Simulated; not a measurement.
# C₂H₆BF₃S: one molecule under many settings, part 2 of 2

Gaussian basis; the settings change from run to run. Earlier steps stand in the parts before.

## (8) rPW86-PBE/cc-pVTZ-DK

This run has atoms shaken by 0.15 Å, D3(BJ) with three-body dispersion, relativity set to scalar, the search for lower states set to light.

in.yaml

```yaml
crystal:
  periodic: [false, false, false]
  atoms:
    - {symbol: C, position_ang: [-0.295461, -1.549746, -0.390247]}
    - {symbol: S, position_ang: [0.335196, 0.170727, -0.588642]}
    - {symbol: C, position_ang: [1.732184, -0.033280, 0.117636]}
    - {symbol: B, position_ang: [-1.007902, 1.434911, 0.282217]}
    - {symbol: F, position_ang: [-0.549427, 2.803247, -0.641829]}
    - {symbol: F, position_ang: [-2.233090, 1.294990, -0.582367]}
    - {symbol: F, position_ang: [-1.379921, 1.023841, 1.057143]}
    - {symbol: H, position_ang: [-1.455398, -1.947756, -1.109063]}
    - {symbol: H, position_ang: [-0.747015, -1.525773, 0.709826]}
    - {symbol: H, position_ang: [0.105472, -2.250469, -0.705961]}
    - {symbol: H, position_ang: [2.009357, 1.011028, -0.069099]}
    - {symbol: H, position_ang: [1.447007, -0.018421, 1.477648]}
    - {symbol: H, position_ang: [2.336711, -0.865539, 0.070683]}
basis:
  gaussian: {orbitals: cc-pVTZ-DK}
hamiltonian: {xc: {name: rPW86-PBE}, dispersion: d3bjatm, pseudopotentials: {relativity: scalar}}
scf: {lower_state_search: light}
```

The run is started by

```
$ dft run in.yaml --threads 4 --pin off --events-out ev --progress --plain --max-ram 11315MiB
```

What it wrote:

```text
Functional definition: rPW86-PBE
  name "rPW86-PBE"
  cite "Murray, Lee & Langreth, J. Chem. Theory Comput. 5, 2754 (2009) doi:10.1021/ct900365q"
  cite "Perdew, Burke & Ernzerhof, Phys. Rev. Lett. 77, 3865 (1996) doi:10.1103/PhysRevLett.77.3865"
  parent pbe
  exchange = rpw86_x
  correlation = pbe_c
1611 factors; their error is unknown
mean field evaluation 1: about -21876.8139 eV, gradient 1.1e2 eV
mean field evaluation 2: about -21830.5326 eV, gradient 1.8e2 eV
mean field evaluation 4: about -21895.5440 eV, gradient 1.8e1 eV
mean field evaluation 8: about -21896.1122 eV, gradient 2.5e-1 eV
mean field evaluation 16: about -21896.0475 eV, gradient 1.4e-3 eV
mean field -21896.04749711 eV, -804.6649038448 hartree, gradient 7.2e-5 eV, S^2 0.000000; 0 other end points of the search recorded, 0 dependent functions left out
reference -21896.04761560 eV, -804.6649081991 hartree; 33, 33 occupied and 265, 265 virtual orbitals, 1611 factors
Total energy: -21896.35834568 eV, -804.6763273189 hartree
Relativity: scalar
```

Wall time 4.2 s (4 threads of Intel Xeon Platinum 8488C, shared host); peak memory 0.52 GiB.

## (9) B2PLYP/6-31++G**

Set apart from the defaults: atoms shaken by 0.08 Å, relativity set to scalar.

in.yaml

```yaml
crystal:
  periodic: [false, false, false]
  atoms:
    - {symbol: C, position_ang: [-0.528254, -1.696871, -0.498628]}
    - {symbol: S, position_ang: [0.265927, 0.056452, -0.829380]}
    - {symbol: C, position_ang: [1.588005, 0.021251, 0.241748]}
    - {symbol: B, position_ang: [-1.173046, 1.337353, 0.087595]}
    - {symbol: F, position_ang: [-0.363912, 2.638563, -0.189980]}
    - {symbol: F, position_ang: [-2.363923, 1.168569, -0.608947]}
    - {symbol: F, position_ang: [-1.065537, 1.032531, 1.270052]}
    - {symbol: H, position_ang: [-1.354494, -1.535171, -0.992094]}
    - {symbol: H, position_ang: [-0.947547, -1.488158, 0.637441]}
    - {symbol: H, position_ang: [0.050961, -2.408606, -0.605684]}
    - {symbol: H, position_ang: [2.081631, 1.074181, -0.026395]}
    - {symbol: H, position_ang: [1.272075, -0.005263, 1.313463]}
    - {symbol: H, position_ang: [2.287933, -0.660262, 0.063609]}
basis:
  gaussian: {orbitals: "6-31++G**"}
hamiltonian: {xc: {name: B2PLYP}, pseudopotentials: {relativity: scalar}}
```

The command is unchanged.

What it wrote:

```text
Functional definition: B2PLYP
  name "B2PLYP"
  cite "Grimme, J. Chem. Phys. 124, 034108 (2006) doi:10.1063/1.2148954"
  cite "Becke, Phys. Rev. A 38, 3098 (1988) doi:10.1103/PhysRevA.38.3098"
  cite "Lee, Yang & Parr, Phys. Rev. B 37, 785 (1988) doi:10.1103/PhysRevB.37.785"
  parameter a = 0.53
  parameter c = 0.27
  exchange = (1 - a)*b88_x + a*exact_x
  correlation = (1 - c)*lyp_c + c*(mp2_os + mp2_ss)
1494 factors; integrals over basis functions are off by at most 1.0e-3 eV
mean field evaluation 1: about -21839.3186 eV, gradient 6.4e1 eV
mean field evaluation 2: about -21839.9166 eV, gradient 6.4e1 eV
mean field evaluation 4: about -21847.5566 eV, gradient 5.6e0 eV
mean field evaluation 8: about -21847.6373 eV, gradient 6.3e-1 eV
mean field evaluation 16: about -21847.6380 eV, gradient 3.0e-4 eV
mean field -21847.63802295 eV, -802.8858884823 hartree, gradient 2.7e-6 eV, S^2 0.000000; 0 other end points of the search recorded, 0 dependent functions left out
11 core orbitals not correlated: weight in the atoms' cores, before any rotation towards them, 1.000 or more for the frozen orbitals, at most 0.000 for the correlated occupied ones
reference -21847.63824926 eV, -802.8858967994 hartree; 22, 22 occupied and 140, 140 virtual orbitals, 1494 factors
second order -34.77379169 eV of doubles, -0.00000000 eV of singles
Total energy: -21857.02717302 eV, -803.2309333834 hartree
Relativity: scalar
```

Run time: 3.3 s. Hardware: 4 threads of Intel Xeon Platinum 8488C, shared host; peak memory 0.51 GiB.

## (10) B97/cc-pVTZ-DK

This run has the search for lower states set to full.

in.yaml

```yaml
crystal:
  periodic: [false, false, false]
  atoms:
    - {symbol: C, position_ang: [-0.530147, -1.504946, -0.396421]}
    - {symbol: S, position_ang: [0.246991, 0.031039, -0.891232]}
    - {symbol: C, position_ang: [1.620426, 0.113481, 0.255453]}
    - {symbol: B, position_ang: [-1.091630, 1.433158, 0.041234]}
    - {symbol: F, position_ang: [-0.440784, 2.605918, -0.136233]}
    - {symbol: F, position_ang: [-2.226605, 1.257991, -0.674126]}
    - {symbol: F, position_ang: [-1.146267, 0.992522, 1.326669]}
    - {symbol: H, position_ang: [-1.452012, -1.589300, -0.971161]}
    - {symbol: H, position_ang: [-0.765332, -1.473704, 0.667019]}
    - {symbol: H, position_ang: [0.124501, -2.344078, -0.629383]}
    - {symbol: H, position_ang: [2.097503, 1.081394, 0.104365]}
    - {symbol: H, position_ang: [1.251687, 0.044691, 1.278429]}
    - {symbol: H, position_ang: [2.332068, -0.682865, 0.040088]}
basis:
  gaussian: {orbitals: cc-pVTZ-DK}
hamiltonian: {xc: {name: B97}}
scf: {lower_state_search: full}
```

Same command.

What it wrote:

```text
Functional definition: B97
  name "B97"
  cite "Becke, J. Chem. Phys. 107, 8554 (1997) doi:10.1063/1.475007"
  parameter cx = 0.1943
  parameter cx0 = 0.8094
  parameter cx1 = 0.5073
  parameter cx2 = 0.7481
  parameter css0 = 0.1737
  parameter css1 = 2.3487
  parameter css2 = -2.4868
  parameter cos0 = 0.9454
  parameter cos1 = 0.7471
  parameter cos2 = -4.5961
  exchange = spin_sum(e_x_unif_s*poly(b97_u_x, cx0, cx1, cx2)) + cx*exact_x
  correlation = spin_sum(e_c_pw_same_spin*poly(b97_u_same, css0, css1, css2))
      + integral(e_c_pw_opposite_spin*poly(b97_u_opposite, cos0, cos1, cos2))
1627 factors; their error is unknown
mean field evaluation 1: about -21867.3204 eV, gradient 7.4e1 eV
mean field evaluation 2: about -21860.3933 eV, gradient 9.6e1 eV
mean field evaluation 4: about -21876.9473 eV, gradient 2.8e0 eV
mean field evaluation 8: about -21876.9672 eV, gradient 5.5e-2 eV
mean field evaluation 16: about -21876.9556 eV, gradient 1.1e-4 eV
mean field -21876.95556627 eV, -803.9632883274 hartree, gradient 6.1e-5 eV, S^2 0.000000; 0 other end points of the search recorded, 0 dependent functions left out
reference -21876.95559354 eV, -803.9632893296 hartree; 33, 33 occupied and 265, 265 virtual orbitals, 1627 factors
Total energy: -21876.95559354 eV, -803.9632893296 hartree
Relativity: scalar
```

Run time: 6 s. Hardware: 4 threads of Intel Xeon Platinum 8488C, shared host; peak memory 0.79 GiB.

## (11) The runs in one table

| level | charge | multiplicity | geometry | functions | energy (eV) | time |
| --- | --- | --- | --- | --- | --- | --- |
| RPA/def2-mTZVP | 1 | 2 | relaxed | 154 | -21794.159 | 5.5 s |
| wPBEh/def2-mTZVPP | 0 | 1 | shaken | 186 | -21827.033 | 2 s |
| HF/cc-pVTZ-DK | 0 | 1 | relaxed | 298 | -21810.002 | 4.5 s |
| B3LYP5/def2-TZVP | -1 | 2 | shaken | 259 | -21833.649 | 41 s |
| PBEsol/def2-mTZVPP | 0 | 1 | shaken | 186 | -21770.185 | 1.3 s |
| B97M-V/STO-3G | 0 | 1 | relaxed, point charge | 45 | -21566.143 | 14 s |
| rPW86-PBE/cc-pVTZ-DK | 0 | 1 | shaken | 298 | -21896.358 | 4.2 s |
| B2PLYP/6-31++G** | 0 | 1 | shaken | 173 | -21857.027 | 3.3 s |
| B97/cc-pVTZ-DK | 0 | 1 | relaxed | 298 | -21876.956 | 6 s |

## (12) What came out

This closing draws on all 2 parts.

```
                                         quantity                      value
                                             runs                          9
                                         quickest  PBEsol/def2-mTZVPP, 1.3 s
                                          slowest     B3LYP5/def2-TZVP, 41 s
spread of total energies, same state and geometry                    67.0 eV
```

In words: B3LYP5/def2-TZVP took 32 times as long as PBEsol/def2-mTZVPP. The jobs differ in tasks and options as well as level. Total energies at one charge and spin differ by 67 eV between levels, so only differences within one level mean anything. At the PBE0-D4/def2-TZVP geometry and in the same state, the sound runs without point charges leave forces up to 0.90 eV/Å (HF/cc-pVTZ-DK), against 15.1 eV/Å where the atoms were moved.
